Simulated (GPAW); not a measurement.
# InPt (R-3m) in GPAW: settings compared, part 2 of 2

GPAW 26.7.0.

## 4. Single point, PBEsol

run.py

```python
from ase.dft.bandgap import bandgap
from ase.io import read, write
from ase.units import GPa
from gpaw import GPAW, PW, setup_paths

setup_paths.insert(0, '.')

atoms = read('InPt.xyz')

calc = GPAW(mode=PW(600),
            xc='PBEsol',
            kpts={'size': (7, 7, 7), 'gamma': True},
            occupations={'name': 'fermi-dirac', 'width': 0.05},
            nbands=26,
            convergence={'density': 1e-05, 'energy': 1e-05},
            maxiter=150,
            txt='gpaw.txt')
atoms.calc = calc
energy = atoms.get_potential_energy()
forces = atoms.get_forces()
stress = atoms.get_stress()
calc.write('gs.gpw')
write('result.traj', atoms)
print(f'Energy: {energy:.6f} eV')
print('Forces (eV/A):')
print(forces.round(4))
print('Stress (GPa):', (stress / GPa).round(3))
print('Fermi level:', round(calc.get_fermi_level(), 4), 'eV')
print(f'Gap: {bandgap(calc)[0]:.4f} eV, direct: {bandgap(calc, direct=True)[0]:.4f} eV')
```

InPt.xyz

```xyz
2
Lattice="1.5824430615 0.9136239275 4.3286344515 -1.5824430615 0.9136239275 4.3286344515 0.0000000000 -1.8272478551 4.3286344515" Properties=species:S:1:pos:R:3 pbc="T T T"
Pt     0.0000000000      0.0000000000      0.0000000000
In     0.0000000000     -0.0000000001      6.4929516772
```

Potentials or basis: PAW data sets generated in the run's folder for this functional, pw.

Command:

```sh
$ gpaw-setup -f PBEsol In Pt
$ OMP_NUM_THREADS=1 python run.py
```

Results (log left out):

```yaml
Free_energy: -11.0377 eV
Pressure: -7.1 GPa
Band_gap_on_the_k_mesh: none (metal or under the smearing width)
```

Stress tensor (GPa, compression positive):
```
-6.57  0.00  0.00
 0.00 -6.57  0.00
 0.00  0.00 -8.02
```

Levels at points of the mesh, in eV from the Fermi level:
| k point | band 12 | band 13 | band 14 | band 15 | band 16 | band 17 | band 18 | band 19 |
| --- | --- | --- | --- | --- | --- | --- | --- | --- |
| (0.00, 0.00, 0.00) | -2.76 | -1.96 | -1.96 | -1.27 | 3.05 | 10.37 | 10.37 | 11.39 |

Caveat: the program warned that so skewed a cell can give wrong results. The run has no spin-orbit coupling, so splittings on Pt are missing.

## 5. Single point, AM05

run.py, as its differences from that of step 4:

```diff
@@ -10,3 +10,3 @@
 calc = GPAW(mode=PW(600),
-            xc='PBEsol',
+            xc='AM05',
             kpts={'size': (7, 7, 7), 'gamma': True},
```

InPt.xyz is that of step 4.

Potentials or basis: PAW data sets generated in the run's folder for this functional, pw.

Command:

```sh
$ gpaw-setup -f AM05 In Pt
$ OMP_NUM_THREADS=1 python run.py
```

gpaw.txt:

```text
__  _  _
 | _ |_)|_||  |
 |__||  | ||/\| - 26.7.0

Input parameters:
  mode=PW(ecut=600.0),
  convergence={'density': 1e-05, 'energy': 1e-05},
  kpts=MonkhorstPack(size=(7, 7, 7), gamma=True),
  maxiter=150,
  nbands=26,
  occupations=Occupations(name='fermi-dirac', width=0.05),
  xc=XC(name='AM05')

Diagonalizing LCAO Hamiltonian
Converting LCAO to pw mode

       In

       Pt

Atoms  # Å, Bohr magnetons
|   | symbol |        x |         y |        z |    initial magnetic moments |
|---|--------|----------|-----------|----------|-----------------------------|
| 0 |     Pt | 0.000000 |  0.000000 | 0.000000 | ( 0.0000,  0.0000,  0.0000) |
| 1 |     In | 0.000000 | -0.000000 | 6.492952 | ( 0.0000,  0.0000,  0.0000) |

Unit cell  # Å
| periodic |         x |         y |        z |  lengths |    angles |
|----------|-----------|-----------|----------|----------|-----------|
|      yes |  1.582443 |  0.913624 | 4.328634 | 4.698501 | 39.363752 |
|      yes | -1.582443 |  0.913624 | 4.328634 | 4.698501 | 39.363752 |
|      yes |  0.000000 | -1.827248 | 4.328634 | 4.698501 | 39.363752 |

Number of symmetries: 12
Symmetry operations  # r_c * U_cc + t_c -> r_c
|    | kind |            matrix            |
|----|------|------------------------------|
|  0 |  E   |  1, 0, 0,  0, 1, 0,  0, 0, 1 |
|  1 |  σ   |  1, 0, 0,  0, 0, 1,  0, 1, 0 |
|  2 |  σ   |  0, 1, 0,  1, 0, 0,  0, 0, 1 |
|  3 |  C3  |  0, 1, 0,  0, 0, 1,  1, 0, 0 |
|  4 |  C3  |  0, 0, 1,  1, 0, 0,  0, 1, 0 |
|  5 |  σ   |  0, 0, 1,  0, 1, 0,  1, 0, 0 |
|  6 |  C2  |  0, 0,-1,  0,-1, 0, -1, 0, 0 |
|  7 |  S6  |  0, 0,-1, -1, 0, 0,  0,-1, 0 |
|  8 |  S6  |  0,-1, 0,  0, 0,-1, -1, 0, 0 |
|  9 |  C2  |  0,-1, 0, -1, 0, 0,  0, 0,-1 |
| 10 |  C2  | -1, 0, 0,  0, 0,-1,  0,-1, 0 |
| 11 |  i   | -1, 0, 0,  0,-1, 0,  0, 0,-1 |

BZ-sampling:
  Number of BZ points: 343
  Number of IBZ points: 44

  Monkhorst-Pack size: [7, 7, 7]
  Monkhorst-Pack shift: [0, 0, 0]

K-points  # in reciprocal-cell coordinates
|     |                                coordinates |     weight |
|-----|--------------------------------------------|------------|
|   0 | (  0.00000000,   0.00000000,   0.00000000) | 0.00291545 |
|   1 | (  0.14285714,   0.00000000,  -0.14285714) | 0.01749271 |
|   2 | (  0.14285714,   0.00000000,   0.00000000) | 0.01749271 |
|   3 | (  0.14285714,   0.14285714,  -0.14285714) | 0.01749271 |
|   4 | (  0.14285714,   0.14285714,   0.00000000) | 0.01749271 |
|   5 | (  0.14285714,   0.14285714,   0.14285714) | 0.00583090 |
|   6 | (  0.28571429,  -0.14285714,  -0.14285714) | 0.01749271 |
|   7 | (  0.28571429,   0.00000000,  -0.28571429) | 0.01749271 |
|   8 | (  0.28571429,   0.00000000,  -0.14285714) | 0.03498542 |
|   9 | (  0.28571429,   0.00000000,   0.00000000) | 0.01749271 |
| ... |                                            |            |
|  43 | (  0.42857143,   0.42857143,   0.42857143) | 0.00583090 |

Plane wave coefficients: 1267
Cutoff: 600.0 eV

Spin-components: 1 (collinear spins)
Bands:           26
Projectors:      12
Spin-degeneracy: 2
Datatype:        complex128

Parallelization:
  kpt:    1
  domain: 1
  band:   1

Density:
  Valence electrons: 29.0
  Components: 1
  Grid points: [27 27 27]
  Charge: 0.0  # |e|

Potential:
  Grid points: [27 27 27]

species:
  Pt:
    name:    Platinum
    Z:       78.0
    valence: 16
    core:    62
    charge:  0.0  # [|e|]
    compensation charges:
      type: gauss
      rc: 0.41  # [Å]
      lmax: 2
    cutoffs:
      filter: 2.26  # [Å]
      core: 2.26  # [Å]
    projectors
    | kind |    occ | energy [eV] | rcut [Å] |
    |------|--------|-------------|----------|
    |   6s |  1.000 |      -5.609 |    1.307 |
    |   5p |  6.000 |     -56.052 |    1.371 |
    |   6p |  0.000 |      -0.759 |    1.371 |
    |   5d |  9.000 |      -6.148 |    1.307 |
    |    s |        |      21.603 |    1.307 |
    |    d |        |      21.064 |    1.307 |

    Using partial waves for Pt as LCAO basis

  In:
    name:    Indium
    Z:       49.0
    valence: 13
    core:    36
    charge:  0.0  # [|e|]
    compensation charges:
      type: gauss
      rc: 0.36  # [Å]
      lmax: 2
    cutoffs:
      filter: 2.09  # [Å]
      core: 2.48  # [Å]
    projectors
    | kind |    occ | energy [eV] | rcut [Å] |
    |------|--------|-------------|----------|
    |   5s |  2.000 |      -8.203 |    1.185 |
    |   5p |  1.000 |      -2.475 |    1.244 |
    |   4d | 10.000 |     -18.606 |    1.148 |
    |    s |        |      19.008 |    1.185 |
    |    p |        |      24.736 |    1.244 |
    |    d |        |       8.606 |    1.148 |

    Using partial waves for In as LCAO basis

Reference energy: -659948.249185  # eV

eigensolver:
  PPCG
  Converge bands: occupied
  niter=2

density mixing:
  MSR1-Mixer
  Pratt-step length: 0.05
  Maximum mixing coefficient: 0.75
  Old densities: 10
  SVD Regularization: 0.005
  Good broyden scale: 1.0
  Trust region scale: 1.0
  Backstep threshold: 4.0
  History deletion threshold: 6.0
  Fourier metric: weight=20.0, sigma=0.015

occupation numbers:
  Fermi-Dirac:
    width: 0.0500  # eV

poisson solver:
  ecut: 4800.0  # eV

xc functional:
  name: AM05 with 2 nearest neighbor stencil

convergence criteria:
[... 6 lines left out ...]
|iter     | |      energy | eigst |  dens |
|---------|-|-------------|-------|-------|
|iter:   1| |  -10.801518 | +0.06 |       |
|iter:   2| |  -10.708143 | -2.40 | -1.29 |
|iter:   3| |  -10.437404 | -2.25 | -1.35 |
|iter:   4| |  -10.424819 | -2.99 | -1.80 |
|iter:   5| |  -10.425641 | -3.50 | -2.21 |
|iter:   6| |  -10.425095 | -4.62 | -2.75 |
|iter:   7| |  -10.425137 | -5.65 | -3.41 |
|iter:   8| |  -10.425141c| -6.47 | -3.93 |
|iter:   9| |  -10.425141c| -7.91c| -4.61 |
|iter:  10| |  -10.425141c| -7.92c| -5.11c|

Converged in 10 steps
Energy contributions relative to reference atoms: (reference = -659948.249185)

Energy contributions:
  Kinetic:           0.147788
  Coulomb:          -0.541701
  Zero:             -0.435996
  External:          0.000000
  Xc:               -9.591689
  Entropy:          -0.007087
  Spinorbit:         0.000000
  ----------------------------
  Free energy:     -10.428684
  Extrapolated:    -10.425141

dipole moment: (-0.000000, 0.000000, -43.918312)  # |e|*Ang

Fermi level: 9.651
Eigenvalues  # (at kpt = [0.000, 0.000, 0.000])
| band index |      eig [eV] | occ [0-2] |
|------------|---------------|-----------|
|          0 |       -42.927 |     2.000 |
|        ... |               |           |
|          7 |        -4.622 |     2.000 |
|          8 |        -0.760 |     2.000 |
|          9 |         5.137 |     2.000 |
|         10 |         6.890 |     2.000 |
|         11 |         6.890 |     2.000 |
|         12 |         7.691 |     2.000 |
[... 8 lines left out ...]
|         21 |        25.055 |     0.000 |
|         22 |        25.915 |     0.000 |
|        ... |               |           |
|         25 |        31.059 |     0.000 |

No gap
No difference between direct/indirect transitions

Forces  # eV/Ang
|       x |        y |       z |
|---------|----------|---------|
| 0.00000 | -0.00000 | 0.00000 |  # Pt   0
| 0.00000 |  0.00000 | 0.00000 |  # In   1

Stress tensor  # eV/Ang^3
|        x |        y |        z |
|----------|----------|----------|
| 0.045054 | 0.000000 | 0.000000 |
| 0.000000 | 0.045054 | 0.000000 |
| 0.000000 | 0.000000 | 0.051682 |

# Writing to gs.gpw (mode='')
```

Results:

| Quantity | Value |
| --- | --- |
| Free energy | -10.4287 eV |
| Pressure | -7.6 GPa |
| Band gap on the k mesh | none (metal or under the smearing width) |

Caveat: the program warned that so skewed a cell can give wrong results.

## 6. Single point, revPBE

run.py, as its differences from that of step 5:

```diff
@@ -3,5 +3,3 @@
 from ase.units import GPa
-from gpaw import GPAW, PW, setup_paths
-
-setup_paths.insert(0, '.')
+from gpaw import GPAW, PW
 
@@ -10,3 +8,3 @@
 calc = GPAW(mode=PW(600),
-            xc='AM05',
+            xc='revPBE',
             kpts={'size': (7, 7, 7), 'gamma': True},
```

InPt.xyz is that of step 5.

Potentials or basis: the program's PAW data sets (release 1.2.1) made for this functional, pw.

Command:

```sh
$ OMP_NUM_THREADS=1 python run.py
```

Results (log left out):

```
Free energy            : -8.9159 eV
Pressure               : 1.6 GPa
Band gap on the k mesh : none (metal or under the smearing width)
```

Stress tensor (GPa, compression positive):
```
1.61 0.00 0.00
0.00 1.61 0.00
0.00 0.00 1.51
```

Levels at points of the mesh, in eV from the Fermi level:
| k point | band 13 | band 14 | band 15 | band 16 | band 17 | band 18 |
| --- | --- | --- | --- | --- | --- | --- |
| (0.00, 0.00, 0.00) | -1.99 | -1.99 | -1.25 | 3.08 | 10.45 | 10.45 |

Caveat: the program warned that so skewed a cell can give wrong results. The run has no spin-orbit coupling, so splittings on Pt are missing.
